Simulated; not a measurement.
# BH₇OSi₂: single points with varied inputs

How do the results and run time of BH₇OSi₂ respond when the settings are drawn wide?

Computed with an electronic-structure code, Gaussian basis. Level: the settings change from run to run.

**1. The molecule**

An earlier PBE0-D4 in a triple-zeta def2 set relaxation fixed the geometry.

SMILES `[SiH3]BO[SiH3]`, 11 atoms, charge 0, spin multiplicity 1.

Atoms are counted from 1 here; the program's logs count them from 0.

Bond lengths: Si1–B2 2.031 Å, Si1–H5 1.489 Å, Si1–H6 1.492 Å, Si1–H7 1.492 Å, B2–O3 1.348 Å, B2–H8 1.209 Å, O3–Si4 1.662 Å, Si4–H9 1.481 Å, Si4–H10 1.485 Å, Si4–H11 1.481 Å. Angles: B2–Si1–H5 113.6°, B2–Si1–H6 109.7°, B2–Si1–H7 109.6°, H5–Si1–H6 108.4°, H5–Si1–H7 108.4°, H6–Si1–H7 106.9°, Si1–B2–O3 120.6°, Si1–B2–H8 120.7°, O3–B2–H8 118.6°, B2–O3–Si4 132.1°, O3–Si4–H9 107.8°, O3–Si4–H10 109.9°, O3–Si4–H11 107.8°, H9–Si4–H10 110.6°, H9–Si4–H11 110.1°, H10–Si4–H11 110.6°.

**2. LC-wPBE/cc-pVTZ-DK**

Set apart from the defaults: charge +1, multiplicity 2, atoms shaken by 0.03 Å, a grid of angular degree 23, the search for lower states set to off.

Input file in.yaml:

```yaml
crystal:
  periodic: [false, false, false]
  atoms:
    - {symbol: Si, position_ang: [-0.633095, 2.091694, 0.451298]}
    - {symbol: B, position_ang: [-0.443581, 0.131197, 0.338173]}
    - {symbol: O, position_ang: [0.547228, -0.467355, -0.378673]}
    - {symbol: Si, position_ang: [0.893130, -2.015932, -0.620445]}
    - {symbol: H, position_ang: [0.397744, 2.876504, -0.407689]}
    - {symbol: H, position_ang: [-0.473213, 2.609396, 1.829904]}
    - {symbol: H, position_ang: [-1.983924, 2.613800, -0.053280]}
    - {symbol: H, position_ang: [-1.189760, -0.541312, 0.985100]}
    - {symbol: H, position_ang: [0.743528, -2.275682, -2.075764]}
    - {symbol: H, position_ang: [0.011995, -2.931778, 0.128531]}
    - {symbol: H, position_ang: [2.290603, -2.258811, -0.171359]}
basis:
  gaussian: {orbitals: cc-pVTZ-DK, final_grid: {core_spheres: 8, valence_spheres: 7, degree: 23}}
total_charge: 1
magnetization: {spin_polarized: true, initial_magnetization: 1}
hamiltonian: {xc: {name: LC-wPBE}}
scf: {lower_state_search: off}
output: {forces: true}
```

The run is started by

```console
$ dft run in.yaml --threads 2 --pin off --events-out ev --progress --plain --max-ram 4352MiB
```

Standard output, shortened:

```text
Functional definition: LC-wPBE
  name "LC-wPBE"
  cite "Vydrov & Scuseria, J. Chem. Phys. 125, 234109 (2006) doi:10.1063/1.2409292"
  cite "Heyd & Scuseria, J. Chem. Phys. 120, 7274 (2004) doi:10.1063/1.1668634"
  cite "Ernzerhof & Perdew, J. Chem. Phys. 109, 3313 (1998) doi:10.1063/1.476928"
  cite "Perdew, Burke & Ernzerhof, Phys. Rev. Lett. 77, 3865 (1996) doi:10.1103/PhysRevLett.77.3865"
  parent pbe
[...]
1338 factors; their error is unknown
471 factors; integrals over basis functions are off by at most 2.6e-5 eV
[...]
mean field -18613.09228306 eV, -684.0185249955 hartree, gradient 3.9e-6 eV, S^2 0.757480; 0 other end points of the search recorded, 0 dependent functions left out
[...]
reference -18613.09228307 eV, -684.0185249957 hartree; 24, 23 occupied and 202, 203 virtual orbitals, 1338 factors
Total energy: -18613.09228307 eV, -684.0185249957 hartree
Relativity: scalar
Atom 0 at    -0.633095     2.091694     0.451298 Å, force    -0.626140     5.340797    -0.587763 eV/Å
Atom 1 at    -0.443581     0.131197     0.338173 Å, force     4.148358    -4.221319    -2.857024 eV/Å
Atom 2 at     0.547228    -0.467355    -0.378673 Å, force    -4.307135     5.591898     3.067628 eV/Å
Atom 3 at     0.893130    -2.015932    -0.620445 Å, force     1.954287    -4.794944    -1.413416 eV/Å
Atom 4 at     0.397744     2.876504    -0.407689 Å, force    -0.368961    -1.341980     0.395252 eV/Å
Atom 5 at    -0.473213     2.609396     1.829904 Å, force     0.041682    -0.773780     0.228879 eV/Å
Atom 6 at    -1.983924     2.613800    -0.053280 Å, force     0.525823    -1.078867     0.244925 eV/Å
Atom 7 at    -1.189760    -0.541312     0.985100 Å, force    -0.797224     0.377951     0.558209 eV/Å
Atom 8 at     0.743528    -2.275682    -2.075764 Å, force    -0.019583     0.225883     0.225313 eV/Å
Atom 9 at     0.011995    -2.931778     0.128531 Å, force    -0.307599     0.371697     0.194551 eV/Å
Atom 10 at     2.290603    -2.258811    -0.171359 Å, force    -0.243508     0.302664    -0.056555 eV/Å
Dipole moment:    -0.431940     0.386800     0.321654 e Å
Checks for a lower state left out: stability, starts, cluster_reference, orbital_swaps, neighbouring_geometries, increment
```

Run time: 4.9 s. Hardware: 2 threads of Arm Neoverse V2, shared host; peak memory 0.41 GiB.

Largest force 7.696 eV/Å, ⟨S²⟩ 0.757.

**3. wPBEh/def2-TZVPP**

This run has relativity set to scalar.

Input file in.yaml:

```yaml
crystal:
  periodic: [false, false, false]
  atoms:
    - {symbol: Si, position_ang: [-0.613724, 2.170734, 0.440521]}
    - {symbol: B, position_ang: [-0.458224, 0.147397, 0.363462]}
    - {symbol: O, position_ang: [0.502937, -0.439541, -0.377828]}
    - {symbol: Si, position_ang: [0.887303, -2.034031, -0.645025]}
    - {symbol: H, position_ang: [0.411507, 2.879424, -0.373727]}
    - {symbol: H, position_ang: [-0.492352, 2.629917, 1.854742]}
    - {symbol: H, position_ang: [-1.964677, 2.587535, -0.036085]}
    - {symbol: H, position_ang: [-1.225140, -0.555569, 0.979915]}
    - {symbol: H, position_ang: [0.787071, -2.284807, -2.101593]}
    - {symbol: H, position_ang: [-0.048986, -2.911363, 0.102058]}
    - {symbol: H, position_ang: [2.279586, -2.246596, -0.185740]}
basis:
  gaussian: {orbitals: def2-TZVPP}
hamiltonian: {xc: {name: wPBEh}, pseudopotentials: {relativity: scalar}}
output: {forces: true}
```

The command is unchanged.

Standard output, shortened:

```text
Functional definition: wPBEh
  name "wPBEh"
  cite "Heyd, Scuseria & Ernzerhof, J. Chem. Phys. 118, 8207 (2003) doi:10.1063/1.1564060"
  cite "Krukau, Vydrov, Izmaylov & Scuseria, J. Chem. Phys. 125, 224106 (2006) doi:10.1063/1.2404663"
  cite "Heyd & Scuseria, J. Chem. Phys. 120, 7274 (2004) doi:10.1063/1.1668634"
  cite "Ernzerhof & Perdew, J. Chem. Phys. 109, 3313 (1998) doi:10.1063/1.476928"
  cite "Perdew, Burke & Ernzerhof, Phys. Rev. Lett. 77, 3865 (1996) doi:10.1103/PhysRevLett.77.3865"
  parent pbe
[...]
1315 factors; their error is unknown
125 factors; integrals over basis functions are off by at most 1.0e-6 eV
[...]
mean field -18617.83043411 eV, -684.1926488347 hartree, gradient 1.7e-5 eV, S^2 0.000000; 0 other end points of the search recorded, 0 dependent functions left out
[...]
Atom 1 at    -0.458224     0.147397     0.363462 Å, force    -0.015128    -0.002809     0.010575 eV/Å
Atom 2 at     0.502937    -0.439541    -0.377828 Å, force    -0.002521    -0.002970     0.003007 eV/Å
Atom 3 at     0.887303    -2.034031    -0.645025 Å, force     0.015823    -0.042305    -0.011653 eV/Å
Atom 4 at     0.411507     2.879424    -0.373727 Å, force    -0.027158    -0.011963     0.021259 eV/Å
Atom 5 at    -0.492352     2.629917     1.854742 Å, force    -0.003543    -0.005878    -0.032613 eV/Å
Atom 6 at    -1.964677     2.587535    -0.036085 Å, force     0.032119    -0.004896     0.012001 eV/Å
Atom 7 at    -1.225140    -0.555569     0.979915 Å, force     0.016410     0.014585    -0.012876 eV/Å
Atom 8 at     0.787071    -2.284807    -2.101593 Å, force     0.003462     0.004239     0.041200 eV/Å
Atom 9 at    -0.048986    -2.911363     0.102058 Å, force     0.025376     0.022233    -0.020245 eV/Å
Atom 10 at     2.279586    -2.246596    -0.185740 Å, force    -0.038989     0.003566    -0.013674 eV/Å
Dipole moment:     0.075000    -0.337085    -0.051227 e Å
```

Run time: 7.5 s. Hardware: 2 threads of Arm Neoverse V2, shared host; peak memory 0.68 GiB.

Largest force 0.047 eV/Å, dipole 1.68 D.

**4. rPW86-PBE/6-31G***

Set apart from the defaults: D3(BJ) with three-body dispersion.

in.yaml: that of step 3 with these lines changed.

```diff
@@ -15,4 +15,4 @@
 basis:
-  gaussian: {orbitals: def2-TZVPP}
-hamiltonian: {xc: {name: wPBEh}, pseudopotentials: {relativity: scalar}}
+  gaussian: {orbitals: "6-31G*"}
+hamiltonian: {xc: {name: rPW86-PBE}, dispersion: d3bjatm}
 output: {forces: true}
```

The command is unchanged.

Standard output, shortened:

```text
Functional definition: rPW86-PBE
  name "rPW86-PBE"
  cite "Murray, Lee & Langreth, J. Chem. Theory Comput. 5, 2754 (2009) doi:10.1021/ct900365q"
  cite "Perdew, Burke & Ernzerhof, Phys. Rev. Lett. 77, 3865 (1996) doi:10.1103/PhysRevLett.77.3865"
  parent pbe
[...]
1004 factors; their error is unknown
[...]
mean field -18614.85975049 eV, -684.0834782255 hartree, gradient 4.8e-5 eV, S^2 0.000000; 0 other end points of the search recorded, 0 dependent functions left out
[...]
reference -18614.85987215 eV, -684.0834826963 hartree; 24, 24 occupied and 58, 58 virtual orbitals, 1004 factors
Total energy: -18615.06811330 eV, -684.0911354176 hartree
Atom 0 at    -0.613724     2.170734     0.440521 Å, force     0.034783    -0.169206    -0.024063 eV/Å
Atom 1 at    -0.458224     0.147397     0.363462 Å, force    -0.414575     0.206315     0.319633 eV/Å
Atom 2 at     0.502937    -0.439541    -0.377828 Å, force     0.264840     0.719818    -0.222228 eV/Å
Atom 3 at     0.887303    -2.034031    -0.645025 Å, force     0.153313    -0.710105    -0.105162 eV/Å
Atom 4 at     0.411507     2.879424    -0.373727 Å, force     0.124615     0.129568    -0.100182 eV/Å
Atom 5 at    -0.492352     2.629917     1.854742 Å, force     0.008508     0.094302     0.178077 eV/Å
Atom 6 at    -1.964677     2.587535    -0.036085 Å, force    -0.171231     0.089042    -0.054097 eV/Å
Atom 7 at    -1.225140    -0.555569     0.979915 Å, force    -0.075050    -0.062295     0.060360 eV/Å
Atom 8 at     0.787071    -2.284807    -2.101593 Å, force     0.003044    -0.063522    -0.191709 eV/Å
Atom 9 at    -0.048986    -2.911363     0.102058 Å, force    -0.116314    -0.175577     0.094111 eV/Å
Atom 10 at     2.279586    -2.246596    -0.185740 Å, force     0.188068    -0.058340     0.045258 eV/Å
Dipole moment:     0.098368    -0.383017    -0.068623 e Å
```

Run time: 3.6 s. Hardware: 2 threads of Arm Neoverse V2, shared host.

Largest force 0.799 eV/Å, dipole 1.93 D.

**5. r2SCANh/6-31++G****

Set apart from the defaults: D3(BJ) dispersion, the search for lower states set to full.

in.yaml: that of step 4 with these lines changed.

```diff
@@ -15,4 +15,5 @@
 basis:
-  gaussian: {orbitals: "6-31G*"}
-hamiltonian: {xc: {name: rPW86-PBE}, dispersion: d3bjatm}
+  gaussian: {orbitals: "6-31++G**"}
+hamiltonian: {xc: {name: r2SCANh}, dispersion: d3bj}
+scf: {lower_state_search: full}
 output: {forces: true}
```

The command is unchanged.

Standard output, shortened:

```text
Warning: the engine holds no damping parameters fitted to this dispersion correction and functional, so the run takes those fitted to r2scanh beside the three-body term, which d3bj leaves out (hamiltonian.dispersion, under Limitations)
Functional definition: r2SCANh
  name "r2SCANh"
  cite "Bursch, Neugebauer, Ehlert & Grimme, J. Chem. Phys. 156, 134105 (2022) doi:10.1063/5.0086040"
  cite "Furness, Kaplan, Ning, Perdew & Sun, J. Phys. Chem. Lett. 11, 8208 (2020) doi:10.1021/acs.jpclett.0c02405"
  cite "Furness, Kaplan, Ning, Perdew & Sun, J. Phys. Chem. Lett. 11, 9248 (2020) doi:10.1021/acs.jpclett.0c03077"
  parent r2scan
[...]
1108 factors; integrals over basis functions are off by at most 1.6e-3 eV
[...]
mean field -18589.83247263 eV, -683.1637427282 hartree, gradient 2.5e-5 eV, S^2 0.000000; 0 other end points of the search recorded, 0 dependent functions left out
[...]
reference -18589.83251151 eV, -683.1637441569 hartree; 24, 24 occupied and 102, 102 virtual orbitals, 1108 factors
[...]
Atom 0 at    -0.613724     2.170734     0.440521 Å, force     0.021671     0.033297    -0.018606 eV/Å
Atom 1 at    -0.458224     0.147397     0.363462 Å, force    -0.189800     0.097764     0.145486 eV/Å
Atom 2 at     0.502937    -0.439541    -0.377828 Å, force     0.037673     0.334454    -0.035821 eV/Å
Atom 3 at     0.887303    -2.034031    -0.645025 Å, force     0.159273    -0.466980    -0.115083 eV/Å
Atom 4 at     0.411507     2.879424    -0.373727 Å, force    -0.018197    -0.001783     0.013994 eV/Å
Atom 5 at    -0.492352     2.629917     1.854742 Å, force    -0.009189     0.002773    -0.018603 eV/Å
Atom 6 at    -1.964677     2.587535    -0.036085 Å, force     0.017034     0.003463     0.013792 eV/Å
Atom 7 at    -1.225140    -0.555569     0.979915 Å, force     0.000412    -0.008910     0.000154 eV/Å
Atom 8 at     0.787071    -2.284807    -2.101593 Å, force     0.001163    -0.004121     0.040238 eV/Å
Atom 9 at    -0.048986    -2.911363     0.102058 Å, force     0.018372     0.014736    -0.014612 eV/Å
Atom 10 at     2.279586    -2.246596    -0.185740 Å, force    -0.038412    -0.004692    -0.010940 eV/Å
Dipole moment:     0.069229    -0.364101    -0.046168 e Å
```

It took 6 s on 2 threads of Arm Neoverse V2, shared host; peak memory 0.27 GiB.

Largest force 0.507 eV/Å, dipole 1.79 D.

**6. SVWN5/aug-cc-pVTZ**

Set apart from the defaults: unrestricted orbitals, atoms shaken by 0.03 Å.

Input file in.yaml:

```yaml
crystal:
  periodic: [false, false, false]
  atoms:
    - {symbol: Si, position_ang: [-0.606856, 2.149366, 0.475522]}
    - {symbol: B, position_ang: [-0.459711, 0.121302, 0.316107]}
    - {symbol: O, position_ang: [0.473109, -0.402365, -0.437407]}
    - {symbol: Si, position_ang: [0.896803, -2.020064, -0.654466]}
    - {symbol: H, position_ang: [0.377043, 2.843607, -0.385094]}
    - {symbol: H, position_ang: [-0.495501, 2.662842, 1.853286]}
    - {symbol: H, position_ang: [-1.958368, 2.588876, -0.062588]}
    - {symbol: H, position_ang: [-1.232545, -0.574731, 0.992579]}
    - {symbol: H, position_ang: [0.729263, -2.321636, -2.089054]}
    - {symbol: H, position_ang: [-0.014224, -2.890251, 0.056621]}
    - {symbol: H, position_ang: [2.275609, -2.219367, -0.225703]}
basis:
  gaussian: {orbitals: aug-cc-pVTZ}
magnetization: {spin_polarized: true, initial_magnetization: 0}
hamiltonian: {xc: {name: SVWN5}}
```

Same command.

Standard output:

```text
Functional definition: SVWN5
  name "SVWN5"
  cite "Dirac, Proc. Camb. Phil. Soc. 26, 376 (1930) doi:10.1017/S0305004100016108"
  cite "Slater, Phys. Rev. 81, 385 (1951) doi:10.1103/PhysRev.81.385"
  cite "Vosko, Wilk & Nusair, Can. J. Phys. 58, 1200 (1980) doi:10.1139/p80-159"
  exchange = slater_x
  correlation = vwn5_c
1570 factors; their error is unknown
mean field evaluation 1: about -18500.9576 eV, gradient 4.4e1 eV
mean field evaluation 2: about -18464.9436 eV, gradient 1.0e2 eV
mean field evaluation 4: about -18508.3558 eV, gradient 6.4e0 eV
mean field evaluation 8: about -18508.5386 eV, gradient 2.0e-1 eV
mean field evaluation 16: about -18508.5388 eV, gradient 3.2e-5 eV
mean field -18508.53876664 eV, -680.1762541359 hartree, gradient 3.2e-5 eV, S^2 0.000000; 0 other end points of the search recorded, 0 dependent functions left out
reference -18508.53885336 eV, -680.1762573228 hartree; 24, 24 occupied and 329, 329 virtual orbitals, 1570 factors
Total energy: -18508.53885336 eV, -680.1762573228 hartree
```

Run time: 7 s. Hardware: 2 threads of Arm Neoverse V2, shared host; peak memory 0.69 GiB.

⟨S²⟩ 0.000.

**7. B97M-V/def2-mTZVP**

This run has unrestricted orbitals, density fitting with def2-universal-jkfit.

Input file in.yaml:

```yaml
crystal:
  periodic: [false, false, false]
  atoms:
    - {symbol: Si, position_ang: [-0.613724, 2.170734, 0.440521]}
    - {symbol: B, position_ang: [-0.458224, 0.147397, 0.363462]}
    - {symbol: O, position_ang: [0.502937, -0.439541, -0.377828]}
    - {symbol: Si, position_ang: [0.887303, -2.034031, -0.645025]}
    - {symbol: H, position_ang: [0.411507, 2.879424, -0.373727]}
    - {symbol: H, position_ang: [-0.492352, 2.629917, 1.854742]}
    - {symbol: H, position_ang: [-1.964677, 2.587535, -0.036085]}
    - {symbol: H, position_ang: [-1.225140, -0.555569, 0.979915]}
    - {symbol: H, position_ang: [0.787071, -2.284807, -2.101593]}
    - {symbol: H, position_ang: [-0.048986, -2.911363, 0.102058]}
    - {symbol: H, position_ang: [2.279586, -2.246596, -0.185740]}
basis:
  gaussian: {orbitals: def2-mTZVP, fitting: {mean_field: def2-universal-jkfit}}
magnetization: {spin_polarized: true, initial_magnetization: 0}
hamiltonian: {xc: {name: B97M-V}}
output: {forces: true}
```

The command is unchanged.

Standard output:

```text
Functional definition: B97M-V
  name "B97M-V"
  cite "Mardirossian & Head-Gordon, J. Chem. Phys. 142, 074111 (2015) doi:10.1063/1.4907719"
  cite "Becke, J. Chem. Phys. 107, 8554 (1997) doi:10.1063/1.475007"
  cite "Vydrov & Van Voorhis, J. Chem. Phys. 133, 244103 (2010) doi:10.1063/1.3521275"
  # Of w^i u^j: cxij and so on, Table III.
  parameter cx00 = 1.000
  parameter cx01 = 1.308
  parameter cx02 = 1.901
  parameter cx10 = 0.416
  parameter cx11 = 3.070
  parameter css00 = 1.000
  parameter css02 = -1.855
  parameter css10 = -5.668
  parameter css32 = -20.497
  parameter css42 = -20.364
  parameter cos00 = 1.000
  parameter cos01 = 1.573
  parameter cos03 = -6.298
  parameter cos10 = 2.535
  parameter cos32 = -6.427
  parameter b = 6.0
  parameter c = 0.01
  gx(w, u) = cx00 + cx01*u + cx02*u^2 + (cx10 + cx11*u)*w
  gss(w, u) = css00 + css02*u^2 + css10*w + (css32*w^3 + css42*w^4)*u^2
  gos(w, u) = cos00 + cos01*u + cos03*u^3 + cos10*w + cos32*w^3*u^2
  exchange = spin_sum(e_x_unif_s*gx(b97_w, b97_u_x))
  correlation = spin_sum(e_c_pw_mod_same_spin*gss(b97_w, b97_u_same))
      + integral(e_c_pw_mod_opposite_spin*gos(b97_w_opposite, b97_u_opposite)) + vv10(b, c)
534 factors; integrals over basis functions are off by at most 8.7e-1 eV
mean field evaluation 1: about -18585.7959 eV, gradient 3.6e1 eV
mean field evaluation 2: about -18568.2217 eV, gradient 7.5e1 eV
mean field evaluation 4: about -18590.5622 eV, gradient 3.1e0 eV
mean field evaluation 8: about -18590.6299 eV, gradient 2.5e-2 eV
mean field -18590.62995392 eV, -683.1930496250 hartree, gradient 6.8e-6 eV, S^2 0.000000; 0 other end points of the search recorded, 0 dependent functions left out
the calculation of the forces begins
reference -18590.63003165 eV, -683.1930524815 hartree; 24, 24 occupied and 84, 84 virtual orbitals, 534 factors
Total energy: -18590.63003165 eV, -683.1930524815 hartree
Atom 0 at    -0.613724     2.170734     0.440521 Å, force     0.014407    -0.168650    -0.008019 eV/Å
Atom 1 at    -0.458224     0.147397     0.363462 Å, force     0.031398    -0.002167    -0.025962 eV/Å
Atom 2 at     0.502937    -0.439541    -0.377828 Å, force    -0.024408     0.070287     0.018528 eV/Å
Atom 3 at     0.887303    -2.034031    -0.645025 Å, force     0.007800     0.010960    -0.006535 eV/Å
Atom 4 at     0.411507     2.879424    -0.373727 Å, force     0.030556     0.045411    -0.025046 eV/Å
Atom 5 at    -0.492352     2.629917     1.854742 Å, force     0.000081     0.034026     0.047403 eV/Å
Atom 6 at    -1.964677     2.587535    -0.036085 Å, force    -0.045597     0.032672    -0.012318 eV/Å
Atom 7 at    -1.225140    -0.555569     0.979915 Å, force    -0.014507     0.028167     0.011033 eV/Å
Atom 8 at     0.787071    -2.284807    -2.101593 Å, force     0.007755    -0.013219     0.001332 eV/Å
Atom 9 at    -0.048986    -2.911363     0.102058 Å, force    -0.008625    -0.024447     0.007197 eV/Å
Atom 10 at     2.279586    -2.246596    -0.185740 Å, force     0.001138    -0.013040    -0.007612 eV/Å
Dipole moment:     0.088890    -0.345141    -0.061930 e Å
```

Wall time 12 s (2 threads of Arm Neoverse V2, shared host); peak memory 0.33 GiB.

Largest force 0.169 eV/Å, dipole 1.74 D, ⟨S²⟩ 0.000.

**8. LC-wPBE/6-31G**

Set apart from the defaults: charge -1, multiplicity 2, relativity set to none, the search for lower states set to off.

in.yaml: that of step 7 with these lines changed.

```diff
@@ -15,5 +15,7 @@
 basis:
-  gaussian: {orbitals: def2-mTZVP, fitting: {mean_field: def2-universal-jkfit}}
-magnetization: {spin_polarized: true, initial_magnetization: 0}
-hamiltonian: {xc: {name: B97M-V}}
+  gaussian: {orbitals: 6-31G}
+total_charge: -1
+magnetization: {spin_polarized: true, initial_magnetization: 1}
+hamiltonian: {xc: {name: LC-wPBE}, pseudopotentials: {relativity: none}}
+scf: {lower_state_search: off}
 output: {forces: true}
```

Same command.

Standard output, shortened:

```text
Functional definition: LC-wPBE
  name "LC-wPBE"
  cite "Vydrov & Scuseria, J. Chem. Phys. 125, 234109 (2006) doi:10.1063/1.2409292"
  cite "Heyd & Scuseria, J. Chem. Phys. 120, 7274 (2004) doi:10.1063/1.1668634"
  cite "Ernzerhof & Perdew, J. Chem. Phys. 109, 3313 (1998) doi:10.1063/1.476928"
  cite "Perdew, Burke & Ernzerhof, Phys. Rev. Lett. 77, 3865 (1996) doi:10.1103/PhysRevLett.77.3865"
  parent pbe
[...]
705 factors; integrals over basis functions are off by at most 2.2e-4 eV
359 factors; integrals over basis functions are off by at most 1.2e-5 eV
[...]
mean field -18581.78173938 eV, -682.8678837382 hartree, gradient 6.2e-6 eV, S^2 0.755258; 0 other end points of the search recorded, 0 dependent functions left out
[...]
reference -18581.78173939 eV, -682.8678837385 hartree; 25, 24 occupied and 33, 34 virtual orbitals, 705 factors
[...]
Atom 2 at     0.502937    -0.439541    -0.377828 Å, force     3.217733    -1.726081    -2.490081 eV/Å
Atom 3 at     0.887303    -2.034031    -0.645025 Å, force    -0.205566     0.820198     0.144023 eV/Å
Atom 4 at     0.411507     2.879424    -0.373727 Å, force     0.264998     0.510048    -0.218356 eV/Å
Atom 5 at    -0.492352     2.629917     1.854742 Å, force    -0.121721     0.910077     0.521933 eV/Å
Atom 6 at    -1.964677     2.587535    -0.036085 Å, force    -0.554722     0.902615    -0.035311 eV/Å
Atom 7 at    -1.225140    -0.555569     0.979915 Å, force    -0.264786    -0.126550     0.210219 eV/Å
Atom 8 at     0.787071    -2.284807    -2.101593 Å, force     0.114170    -0.468228    -0.467094 eV/Å
Atom 9 at    -0.048986    -2.911363     0.102058 Å, force    -0.123383    -0.565363     0.107173 eV/Å
Atom 10 at     2.279586    -2.246596    -0.185740 Å, force     0.490252    -0.459088     0.015610 eV/Å
Dipole moment:     0.514152    -0.938300    -0.383289 e Å
Checks for a lower state left out: stability, starts, cluster_reference, orbital_swaps, neighbouring_geometries, increment
```

It took 1.9 s on 2 threads of Arm Neoverse V2, shared host.

Largest force 4.754 eV/Å, ⟨S²⟩ 0.755.

(Part 1 of 2 ends here.)
